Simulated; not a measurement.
# CsPbBr3: scans of the energy surface, part 2 of 4

The task, for CsPbBr3: relax the cell, get the zone-centre phonons and push the atoms along a low mode and relax.

DFT PBEsol, scalar-relativistic, plane waves, PAW.

## Step 3: The relaxation

input.yaml reads:

```yaml
crystal:
  lattice:
    - [-4.099070935, 4.099070935, 6.04291288]
    - [4.099070935, -4.099070935, 6.04291288]
    - [4.099070935, 4.099070935, -6.04291288]
  atoms:
    - { symbol: Cs, position: [0.75, 0.25, 0.5] }
    - { symbol: Cs, position: [0.25, 0.75, 0.5] }
    - { symbol: Pb, position: [0.0, 0.0, 0.0] }
    - { symbol: Pb, position: [0.5, 0.5, 0.0] }
    - { symbol: Br, position: [0.25, 0.25, 0.0] }
    - { symbol: Br, position: [0.75, 0.75, 0.0] }
    - { symbol: Br, position: [0.68451992, 0.18451992, 0.86903984] }
    - { symbol: Br, position: [0.31548008, 0.81548008, 0.13096016] }
    - { symbol: Br, position: [0.18451992, 0.31548008, 0.5] }
    - { symbol: Br, position: [0.81548008, 0.68451992, 0.5] }
basis:
  ecutwfc: 420
kpoints:
  mp_grid: { grid: [6, 6, 6] }
hamiltonian:
  xc: pbesol
scf:
  occupations: { method: gaussian, width: 0.02 }
output:
  forces: true
  stress: true
  eigenvalues: true
relax:
  adjacent_minimum: "off"
  f_tol: 0.005
  max_steps: 80
  cell: { stress_tol: 0.05 }
```

The run is started by

```sh
$ dft run input.yaml --threads 2 --pin off --max-ram 5120MiB --backend cpu --events-out ev --progress --plain --runs-dir out
```

What it wrote:

```text
Warning: RAYON_NUM_THREADS=2 ignored (pool sized by the plan → 2); use --threads N
Engine: dft, aarch64-unknown-linux-gnu
Pseudopotentials: kind: paw
Pseudopotential: Cs, paw, valence charge 9, recommended cutoff 420 eV (normal), Cs.paw
Pseudopotential: Pb, paw, valence charge 14, recommended cutoff 420 eV (normal), Pb.paw
Pseudopotential: Br, paw, valence charge 7, recommended cutoff 420 eV (normal), Br.paw
Functional definition: PBEsol
  exchange = pbesol_x
  correlation = pbesol_c
Crystal: 10 atoms, lattice volume = 406.141 Å³
Basis set: ecut = 420 eV, 7913 PW (Γ), exchange–correlation on 120×120×120 points (8 copies of the dense FFT grid, shifted against one another)
Bands: 54, of which v1, the nominal top of the filled ones, is band 44 counted from 1 (43 counted from 0)
Symmetry: 16 space group operations
Space group: I4/mcm (ITA 140), of the structure as read, at distance tolerance 7.4e-5 Å
k-points: 30 of 216
Non-local potential: Cs, projectors of the file, l = 0: 3, l = 1: 2, l = 2: 2, l = 3: 2
Non-local potential: Pb, projectors of the file, l = 0: 2, l = 1: 2, l = 2: 2, l = 3: 2
Non-local potential: Br, projectors of the file, l = 0: 2, l = 1: 2, l = 2: 2
PAW form: soft (Blöchl's): semilocal exchange-correlation on the pseudo side does not see the compensation charge
PAW frozen core: Cs, regenerated for the run's functional, and the local potential with it (the file was generated under x = pbe(κ = 0.804, μ = 0.2195149727645171), c = pbe(β = 0.06672455060314922))
PAW frozen core: Pb, regenerated for the run's functional, and the local potential with it (the file was generated under x = pbe(κ = 0.804, μ = 0.2195149727645171), c = pbe(β = 0.06672455060314922))
PAW frozen core: Br, regenerated for the run's functional, and the local potential with it (the file was generated under x = pbe(κ = 0.804, μ = 0.2195149727645171), c = pbe(β = 0.06672455060314922))
PAW one-centre angular grid: Cs, 194 points (default); XC on 64 Gauss nodes
PAW one-centre angular grid: Pb, 590 points (default); XC on 64 Gauss nodes
PAW one-centre angular grid: Br, 110 points (default); XC on 64 Gauss nodes
Initial density: superposition of atomic densities (neutral atoms: chi_scale 0, normalization atom), corrected by the library's trained network
Initial wavefunctions: pseudopotential atomic-orbital guess
Functional: x = pbesol(κ = 0.804, μ = 0.12345679012345678), c = pbesol(β = 0.046)
SCF iter   1: F=—  HF=-51113.083855 eV  |F-HF|=—  |Δ(HF+E_count)|=         —  Δρ=1.70e-3  dr2=1.94e-2  ethr=1.77e-3  ⟨swp⟩=9.9  Hψ=8287  notcnv=0  defer=5
preconditioner: auto → Resta (q_TF=auto, 2.114 Å⁻¹)  ε∞=2.8  [insulator: Δε(μ)=1.713 eV  Ē_g=12.558 eV  σ=0.020 eV  W_gap=1.00  n_scr=60 (ndim 8)  ℏωp=16.9 eV  f_vac=0.072  D(μ)=0.00/eV (n_scr^D=0)  ε∞_Penn≈2.8]
SCF iter   2: F=—  HF=-51113.081162 eV  |F-HF|=—  |Δ(HF+E_count)|=   2.69e-3  Δρ=8.26e-4  dr2=3.15e-3  ethr=2.21e-5  ⟨swp⟩=2.8  Hψ=3461  notcnv=0  defer=142
SCF iter   3: F=—  HF=-51113.081449 eV  |F-HF|=—  |Δ(HF+E_count)|=   2.88e-4  Δρ=2.60e-4  dr2=2.93e-4  ethr=3.58e-6  ⟨swp⟩=2.2  Hψ=2828  notcnv=0  defer=142
SCF iter   4: F=—  HF=-51113.081566 eV  |F-HF|=—  |Δ(HF+E_count)|=   1.17e-4  Δρ=9.03e-5  dr2=3.56e-5  ethr=3.33e-7  ⟨swp⟩=2.0  Hψ=2437  notcnv=0  defer=142
SCF iter   5: F=—  HF=-51113.081740 eV  |F-HF|=—  |Δ(HF+E_count)|=   1.73e-4  Δρ=1.42e-5  dr2=1.15e-6  ethr=4.04e-8  ⟨swp⟩=2.0  Hψ=2471  notcnv=0  defer=142
SCF iter   6: F=-51113.081742 eV  HF=-51113.081742 eV  |F-HF|=6.82e-8  |Δ(HF+E_count)|=   2.23e-6  Δρ=2.92e-6  dr2=5.59e-8  ethr=1.14e-10  ⟨swp⟩=12.8  Hψ=10304  notcnv=0
SCF 1 converged in 6 iterations: F = -51113.081742 eV  dr2 = 5.59e-8
relax step   1: F+E_penalty+E_count = -51113.08174180 eV  Δ(F+E_penalty+E_count) = +0.000e0 eV  max|allowed force component| = 1.574e-2 eV/Å  Δτ_max = 0.0000 Å  P = -0.743 GPa  Ω = 406.141 Å³  (6 SCF iters, dr2 threshold 1.00e-7 eV, accepted)
Crystal: 10 atoms, lattice volume = 397.013 Å³
Basis set: ecut = 420 eV, 7721 PW (Γ), exchange–correlation on 120×120×120 points (8 copies of the dense FFT grid, shifted against one another)
Initial density: handed on by an earlier stage of this run
Initial wavefunctions: those handed on with the density
iter 1 solved again at ethr=2.70e-6 eV; its pass at ethr=3.10e-3 eV (dr2=2.38e-3 eV) is discarded
SCF iter   1: F=—  HF=-51113.113462 eV  |F-HF|=—  |Δ(HF+E_count)|=         —  Δρ=4.81e-4  dr2=2.42e-3  ethr=2.70e-6  ⟨swp⟩=3.9  Hψ=10006  notcnv=0  defer=1
preconditioner: auto → Resta (q_TF=auto, 2.122 Å⁻¹)  ε∞=2.8  [insulator: Δε(μ)=1.656 eV  Ē_g=12.638 eV  σ=0.020 eV  W_gap=1.00  n_scr=60 (ndim 8)  ℏωp=17.1 eV  f_vac=0.058  D(μ)=0.00/eV (n_scr^D=0)  ε∞_Penn≈2.8]
SCF iter   2: F=—  HF=-51113.112711 eV  |F-HF|=—  |Δ(HF+E_count)|=   7.51e-4  Δρ=2.45e-4  dr2=5.93e-4  ethr=2.70e-6  ⟨swp⟩=2.6  Hψ=2340  notcnv=0
SCF iter   3: F=—  HF=-51113.112626 eV  |F-HF|=—  |Δ(HF+E_count)|=   8.51e-5  Δρ=7.28e-5  dr2=4.97e-5  ethr=6.74e-7  ⟨swp⟩=2.0  Hψ=2301  notcnv=0
SCF iter   4: F=—  HF=-51113.112622 eV  |F-HF|=—  |Δ(HF+E_count)|=   3.42e-6  Δρ=1.55e-5  dr2=1.41e-6  ethr=5.65e-8  ⟨swp⟩=2.0  Hψ=2381  notcnv=0
SCF iter   5: F=-51113.112623 eV  HF=-51113.112623 eV  |F-HF|=5.33e-8  |Δ(HF+E_count)|=   9.72e-7  Δρ=3.05e-6  dr2=4.51e-8  ethr=1.14e-9  ⟨swp⟩=10.4  Hψ=8390  notcnv=0
the search or the solves at the SCF's close seem to have found levels that the self-consistency loop had missed (the run counts 1). By its estimate they hold under 1e-12 electrons; where the run keeps them, the occupations were computed again with them
SCF 2 converged in 5 iterations: F = -51113.112623 eV  dr2 = 4.51e-8
relax step   2: F+E_penalty+E_count = -51113.11262344 eV  Δ(F+E_penalty+E_count) = -3.088e-2 eV  max|allowed force component| = 2.281e-3 eV/Å  Δτ_max = 0.0128 Å  P = -0.263 GPa  Ω = 397.013 Å³  energy of the carried Pulay correction = +5.990e-4 eV  (5 SCF iters, dr2 threshold 1.00e-6 eV, accepted)
Crystal: 10 atoms, lattice volume = 392.036 Å³
Basis set: ecut = 420 eV, 7663 PW (Γ), exchange–correlation on 120×120×120 points (8 copies of the dense FFT grid, shifted against one another)
iter 1 solved again at ethr=8.91e-7 eV; its pass at ethr=3.10e-3 eV (dr2=7.84e-4 eV) is discarded
SCF iter   1: F=—  HF=-51113.117528 eV  |F-HF|=—  |Δ(HF+E_count)|=         —  Δρ=2.58e-4  dr2=8.12e-4  ethr=8.91e-7  ⟨swp⟩=3.5  Hψ=9530  notcnv=0
preconditioner: auto → Resta (q_TF=auto, 2.127 Å⁻¹)  ε∞=2.8  [insulator: Δε(μ)=1.633 eV  Ē_g=12.673 eV  σ=0.020 eV  W_gap=1.00  n_scr=60 (ndim 8)  ℏωp=17.2 eV  f_vac=0.054  D(μ)=0.00/eV (n_scr^D=0)  ε∞_Penn≈2.8]
SCF iter   2: F=—  HF=-51113.117284 eV  |F-HF|=—  |Δ(HF+E_count)|=   2.44e-4  Δρ=1.41e-4  dr2=2.31e-4  ethr=8.91e-7  ⟨swp⟩=2.4  Hψ=2146  notcnv=0
SCF iter   3: F=—  HF=-51113.117325 eV  |F-HF|=—  |Δ(HF+E_count)|=   4.13e-5  Δρ=4.04e-5  dr2=1.55e-5  ethr=2.62e-7  ⟨swp⟩=2.1  Hψ=2301  notcnv=0
SCF iter   4: F=—  HF=-51113.117325 eV  |F-HF|=—  |Δ(HF+E_count)|=   2.73e-8  Δρ=9.68e-6  dr2=4.58e-7  ethr=1.76e-8  ⟨swp⟩=2.0  Hψ=2386  notcnv=0
SCF iter   5: F=-51113.117326 eV  HF=-51113.117326 eV  |F-HF|=2.13e-8  |Δ(HF+E_count)|=   4.08e-7  Δρ=1.95e-6  dr2=1.61e-8  ethr=3.91e-10  ⟨swp⟩=9.8  Hψ=8415  notcnv=0
SCF 3 converged in 5 iterations: F = -51113.117326 eV  dr2 = 1.61e-8
relax step   3: F+E_penalty+E_count = -51113.11732583 eV  Δ(F+E_penalty+E_count) = -4.702e-3 eV  max|allowed force component| = 5.095e-3 eV/Å  Δτ_max = 0.0029 Å  P = +0.015 GPa  Ω = 392.036 Å³  energy of the carried Pulay correction = +9.313e-4 eV  (5 SCF iters, dr2 threshold 3.44e-7 eV, accepted)
Crystal: 10 atoms, lattice volume = 392.167 Å³
iter 1 solved again at ethr=1.79e-8 eV; its pass at ethr=3.10e-3 eV (dr2=1.58e-5 eV) is discarded
SCF iter   1: F=—  HF=-51113.117311 eV  |F-HF|=—  |Δ(HF+E_count)|=         —  Δρ=6.50e-5  dr2=1.35e-5  ethr=1.79e-8  ⟨swp⟩=3.6  Hψ=8036  notcnv=0
preconditioner: auto → Resta (q_TF=auto, 2.127 Å⁻¹)  ε∞=2.8  [insulator: Δε(μ)=1.643 eV  Ē_g=12.671 eV  σ=0.020 eV  W_gap=1.00  n_scr=60 (ndim 8)  ℏωp=17.2 eV  f_vac=0.055  D(μ)=0.00/eV (n_scr^D=0)  ε∞_Penn≈2.8]
SCF iter   2: F=—  HF=-51113.117301 eV  |F-HF|=—  |Δ(HF+E_count)|=   9.80e-6  Δρ=3.26e-5  dr2=3.49e-6  ethr=1.54e-8  ⟨swp⟩=2.0  Hψ=2208  notcnv=0
SCF iter   3: F=—  HF=-51113.117431 eV  |F-HF|=—  |Δ(HF+E_count)|=   1.30e-4  Δρ=4.47e-6  dr2=1.40e-7  ethr=3.97e-9  ⟨swp⟩=2.1  Hψ=2402  notcnv=0
SCF iter   4: F=—  HF=-51113.117431 eV  |F-HF|=—  |Δ(HF+E_count)|=   6.67e-8  Δρ=9.54e-7  dr2=5.05e-9  ethr=1.59e-10  ⟨swp⟩=2.0  Hψ=2457  notcnv=0
SCF iter   5: F=-51113.117431 eV  HF=-51113.117431 eV  |F-HF|=2.18e-10  |Δ(HF+E_count)|=   4.50e-9  Δρ=3.32e-7  dr2=6.80e-10  ethr=1.84e-12  ⟨swp⟩=8.5  Hψ=8149  notcnv=0
SCF 4 converged in 5 iterations: F = -51113.117431 eV  dr2 = 6.80e-10
relax step   4: F+E_penalty+E_count = -51113.11743131 eV  Δ(F+E_penalty+E_count) = -1.055e-4 eV  max|allowed force component| = 2.306e-3 eV/Å  Δτ_max = 0.0052 Å  P = -0.000 GPa  Ω = 392.167 Å³  energy of the carried Pulay correction = +9.224e-4 eV  (5 SCF iters, dr2 threshold 1.62e-9 eV, accepted)
Crystal: 10 atoms, lattice volume = 392.046 Å³
iter 1 solved again at ethr=2.72e-8 eV; its pass at ethr=3.10e-3 eV (dr2=2.39e-5 eV) is discarded
SCF iter   1: F=—  HF=-51113.117370 eV  |F-HF|=—  |Δ(HF+E_count)|=         —  Δρ=7.66e-5  dr2=1.94e-5  ethr=2.72e-8  ⟨swp⟩=3.9  Hψ=8095  notcnv=0
preconditioner: auto → Resta (q_TF=auto, 2.127 Å⁻¹)  ε∞=2.8  [insulator: Δε(μ)=1.646 eV  Ē_g=12.669 eV  σ=0.020 eV  W_gap=1.00  n_scr=60 (ndim 8)  ℏωp=17.2 eV  f_vac=0.055  D(μ)=0.00/eV (n_scr^D=0)  ε∞_Penn≈2.8]
SCF iter   2: F=—  HF=-51113.117362 eV  |F-HF|=—  |Δ(HF+E_count)|=   8.49e-6  Δρ=3.88e-5  dr2=5.68e-6  ethr=2.20e-8  ⟨swp⟩=2.0  Hψ=2455  notcnv=0
SCF iter   3: F=—  HF=-51113.117489 eV  |F-HF|=—  |Δ(HF+E_count)|=   1.28e-4  Δρ=5.29e-6  dr2=2.29e-7  ethr=6.46e-9  ⟨swp⟩=2.0  Hψ=2230  notcnv=0
SCF iter   4: F=—  HF=-51113.117489 eV  |F-HF|=—  |Δ(HF+E_count)|=   8.07e-8  Δρ=1.17e-6  dr2=6.19e-9  ethr=2.60e-10  ⟨swp⟩=2.0  Hψ=2509  notcnv=0
SCF iter   5: F=—  HF=-51113.117489 eV  |F-HF|=—  |Δ(HF+E_count)|=   7.28e-9  Δρ=3.13e-7  dr2=3.91e-10  ethr=7.03e-12  ⟨swp⟩=2.0  Hψ=2879  notcnv=0
SCF iter   6: F=-51113.117489 eV  HF=-51113.117489 eV  |F-HF|=3.64e-11  |Δ(HF+E_count)|=  1.09e-10  Δρ=7.04e-8  dr2=2.27e-11  ethr=1.00e-12  ⟨swp⟩=8.4  Hψ=8262  notcnv=0
SCF 5 converged in 6 iterations: F = -51113.117489 eV  dr2 = 2.27e-11
relax step   5: F+E_penalty+E_count = -51113.11748945 eV  Δ(F+E_penalty+E_count) = -5.814e-5 eV  max|allowed force component| = 1.127e-4 eV/Å  Δτ_max = 0.0061 Å  P = -0.003 GPa  Ω = 392.046 Å³  energy of the carried Pulay correction = +9.306e-4 eV  (6 SCF iters, accepted)
Initial wavefunctions: pseudopotential atomic-orbital guess (no wavefunctions were taken with the density)
iter 1 solved again at ethr=3.11e-7 eV; its pass at ethr=3.10e-3 eV (dr2=2.73e-4 eV) is discarded
SCF iter   1: F=—  HF=-51113.116597 eV  |F-HF|=—  |Δ(HF+E_count)|=         —  Δρ=2.67e-5  dr2=4.83e-7  ethr=3.11e-7  ⟨swp⟩=4.3  Hψ=14407  notcnv=0
SCF iter   2: F=—  HF=-51113.116518 eV  |F-HF|=—  |Δ(HF+E_count)|=   7.92e-5  Δρ=1.33e-5  dr2=1.04e-7  ethr=5.49e-10  ⟨swp⟩=2.8  Hψ=3152  notcnv=0
SCF iter   3: F=—  HF=-51113.116518 eV  |F-HF|=—  |Δ(HF+E_count)|=   2.55e-7  Δρ=1.89e-6  dr2=2.34e-9  ethr=1.18e-10  ⟨swp⟩=2.0  Hψ=2827  notcnv=0
SCF iter   4: F=-51113.116518 eV  HF=-51113.116518 eV  |F-HF|=1.46e-11  |Δ(HF+E_count)|=   5.28e-9  Δρ=8.09e-8  dr2=1.27e-11  ethr=1.00e-12  ⟨swp⟩=7.7  Hψ=9619  notcnv=0
SCF 6 converged in 4 iterations: F = -51113.116518 eV  dr2 = 1.27e-11
relax step   6: F+E_penalty+E_count = -51113.11651809 eV  Δ(F+E_penalty+E_count) = +9.714e-4 eV  max|allowed force component| = 1.092e-4 eV/Å  Δτ_max = 0.0000 Å  P = -0.003 GPa  Ω = 392.046 Å³  stress off target by 6.72e-3 GPa  SCF on the basis re-selected at this cell (its energy is not comparable with the rows above)  (4 SCF iters)
basis re-selected at this cell: Δ(F+E_penalty+E_count) = +9.714e-4 eV, ΔP = +0.001 GPa vs the last step (what re-selecting the basis moved, of the pressure what is left beyond the Pulay correction that the steps carried, after the strain that the cell walked since its last selection, with what the two solves' SCF thresholds leave and, on support functions, any second-order correction that the steps lacked; it is no measure of the basis error at this ecutwfc). This SCF's stress stands 6.72e-3 GPa from its target on what of the cell is left free (relax.cell.stress_tol is 5.00e-2 GPa) and its largest allowed force component is 1.09e-4 eV/Å (relax.f_tol is 5.00e-3 eV/Å): within both
SCF converged after 4 iterations
Free energy (F): -51113.116518 eV
Harris-Foulkes:  -51113.116518 eV  (|F-HF|=1.46e-11)
Internal energy: -51113.116518 eV  (E = F + TS)
E sigma→0 (E₀):  -51113.116518 eV
Fermi energy:    4.449512 eV
--- Per-component energies (eV) ---
  E_band       = -468.853760
  E_kinetic    = 1659.240657
  E_local      = -5128.835620  (includes V_loc(G=0)·N_el)
  E_nonlocal   = 1190.039864
  E_hartree    = 1863.829122
  E_xc         = -2354.484687
  E_vxc        = -1142.609571  (∫ρ·V_xc dr)
  E_paw        = -43689.848370  (= ΣΔE_a)
  E_vpaw       = -774.347497  (= ΣTr[D̂ρ^β])
  E_aug_tail   = 0.000086  (compensation charges beyond the density's cutoff)
  E_ewald      = -4654.023746
  E_core_change = 0.966175  (= ΣΔE_core)
  E_smearing   = -0.000000  (= −TS)
  E_closure    = 0.000000  (closes the sum)
  Σ components = -51113.116518   (vs F -51113.116518, Δ=0.00e0)
--- Forces (eV/Å), atoms counted from 1 ---
  atom   1  Cs     0.00000000     0.00000000     0.00000000
  atom   2  Cs    -0.00000000     0.00000000     0.00000000
  atom   3  Pb    -0.00000000    -0.00000000     0.00000000
  atom   4  Pb    -0.00000000     0.00000000     0.00000000
  atom   5  Br     0.00000000    -0.00000000     0.00000000
  atom   6  Br     0.00000000     0.00000000     0.00000000
  atom   7  Br     0.00010922     0.00010922     0.00000000
  atom   8  Br    -0.00010922    -0.00010922     0.00000000
  atom   9  Br    -0.00010922     0.00010922    -0.00000000
  atom  10  Br     0.00010922    -0.00010922    -0.00000000
  max |Σ_I F_I| component: 6.78e-20 eV/Å
--- Stress (GPa, compression-positive) ---
       -0.006723       0.000000      -0.000000
        0.000000      -0.006723       0.000000
        0.000000       0.000000       0.005929
  P = ⅓ Tr σ = -0.0025 GPa (-0.025 kbar)
--- Band table (eV; the first three rows and the last of 30) ---
  k-point 0: bands = ["-17.2150", "-17.2101", "-12.9817", "-12.9795", "-12.8929", "-12.8864", "-12.8415", "-12.8415", "-12.8397", "-12.8397", "-12.8360", "-12.8334", "-10.8873", "-10.5319", "-10.5097", "-10.5097", "-10.2578", "-10.2483", "-5.0188", "-4.0991", "-4.0991", "-4.0691", "-4.0274", "-4.0274", "-4.0274", "-3.2926", "-0.3671", "-0.3181", "-0.3181", "1.0385", "1.1157", "1.1157", "1.5764", "1.5935", "1.6077", "1.6550", "1.6550", "1.8788", "1.9280", "1.9280", "1.9900", "2.0987", "2.0987", "3.6265", "5.2726", "5.6009", "5.6009", "7.0815", "8.0286", "8.8506", "8.8506", "8.8920", "8.9142", "9.1254"]
  k-point 1: bands = ["-17.2146", "-17.2104", "-12.9810", "-12.9655", "-12.9051", "-12.8908", "-12.8415", "-12.8413", "-12.8400", "-12.8397", "-12.8357", "-12.8338", "-10.8581", "-10.5333", "-10.5198", "-10.4948", "-10.3054", "-10.2449", "-4.9080", "-4.0895", "-4.0803", "-4.0642", "-4.0293", "-4.0204", "-4.0185", "-3.4921", "-0.3518", "-0.2885", "0.0919", "1.0376", "1.0525", "1.1268", "1.1528", "1.4963", "1.5876", "1.5954", "1.7491", "1.7601", "1.8437", "1.9487", "1.9887", "2.1047", "2.1443", "3.3042", "5.3901", "5.6630", "6.3768", "7.3734", "8.2179", "8.4265", "8.8155", "8.9364", "8.9943", "9.1056"]
  k-point 2: bands = ["-17.2138", "-17.2110", "-12.9806", "-12.9370", "-12.9362", "-12.8912", "-12.8415", "-12.8408", "-12.8405", "-12.8397", "-12.8351", "-12.8344", "-10.7732", "-10.5390", "-10.5362", "-10.4660", "-10.4326", "-10.2341", "-4.6594", "-4.0702", "-4.0547", "-4.0415", "-4.0231", "-4.0105", "-4.0035", "-3.7996", "-0.3204", "-0.2279", "0.2836", "0.7661", "0.8943", "1.1437", "1.2693", "1.4906", "1.5521", "1.5974", "1.7336", "1.7377", "1.7654", "1.7982", "1.9182", "2.1040", "2.1138", "3.0225", "5.6189", "5.8258", "7.0194", "7.6551", "8.2116", "8.6953", "8.8229", "8.8421", "9.1369", "9.2457"]
  k-point 29: bands = ["-17.2127", "-17.2121", "-12.9790", "-12.9536", "-12.9277", "-12.8864", "-12.8408", "-12.8408", "-12.8404", "-12.8404", "-12.8359", "-12.8334", "-10.7118", "-10.5354", "-10.5126", "-10.5126", "-10.4759", "-10.2408", "-4.4733", "-4.0568", "-4.0540", "-4.0540", "-4.0372", "-4.0368", "-4.0368", "-3.8823", "-0.2749", "-0.2749", "-0.1525", "0.7727", "1.0213", "1.3987", "1.3987", "1.4451", "1.4451", "1.5802", "1.6497", "1.6497", "1.6932", "1.9394", "1.9394", "1.9642", "2.5043", "3.0152", "5.9540", "5.9540", "6.1899", "8.2038", "8.5253", "8.5511", "8.9168", "8.9168", "9.2061", "9.2892"]
--- Relaxed structure (5 steps of the walk, 5 accepted, 1 SCFs on fresh bases) ---
  F+E_penalty+E_count = -51113.11651809 eV   max|allowed force component| = 1.092e-4 eV/Å   (the final SCF, on the basis selected at the relaxed cell)
  cell:  # Å, volume = 392.0458 Å³
    - [-4.05724642890677, 4.05724642890677, 5.954072046442128]
    - [4.05724642890677, -4.05724642890677, 5.954072046442128]
    - [4.05724642890677, 4.05724642890677, -5.954072046442128]
  atoms:
    - { symbol: Cs, position: [0.75, 0.25, 0.5] }
    - { symbol: Cs, position: [0.25, 0.75, 0.5] }
    - { symbol: Pb, position: [2.115995921374325e-20, 3.6980589355160766e-35, 2.1159959213743268e-20] }
    - { symbol: Pb, position: [0.5, 0.5, 2.1159959213742892e-20] }
    - { symbol: Br, position: [0.25, 0.25, 2.1159959213743e-20] }
    - { symbol: Br, position: [0.75, 0.75, 2.1159959213742756e-20] }
    - { symbol: Br, position: [0.6844027349266708, 0.18440273492667097, 0.868805469853342] }
    - { symbol: Br, position: [0.31559726507332897, 0.8155972650733289, 0.1311945301466578] }
    - { symbol: Br, position: [0.18440273492667106, 0.31559726507332886, 0.4999999999999999] }
    - { symbol: Br, position: [0.815597265073329, 0.6844027349266711, 0.4999999999999999] }
```

Wall time 2 min (2 threads of Arm Neoverse V2, shared host); peak memory 1 GiB.

Step by step:

```
step  energy from step 1 (eV/cell)  largest force component (eV/Å)  pressure (GPa)  volume (Å³)
   1                        0.0000                          0.0157           -0.74       406.14
   2                       -0.0309                          0.0023           -0.26       397.01
   3                       -0.0356                          0.0051            0.02       392.04
   4                       -0.0357                          0.0023            0.00       392.17
   5                       -0.0357                          0.0001            0.00       392.05
   6                       -0.0348                          0.0001            0.00       392.05
```

Step 1 is the start. Step 6 repeats the geometry before it on a plane-wave basis chosen anew for that cell, so its energy need not be comparable with the rows above.

Lengths and angles in the start's conventional setting:

|  | before | after | change |
| --- | --- | --- | --- |
| a (Å) | 8.198 | 8.114 | -1.0 % |
| b (Å) | 8.198 | 8.114 | -1.0 % |
| c (Å) | 12.086 | 11.908 | -1.5 % |
| volume (Å³/atom) | 40.61 | 39.20 | -3.5 % |
| shortest distance (Å) | 2.996 | 2.966 | -1.0 % |
| space group (0.01 Å) | I4/mcm | I4/mcm | same |

Forces and stress were held to the start's 16 operations: a distortion of lower symmetry was not tested.

(Continued in part 3 of 4.)
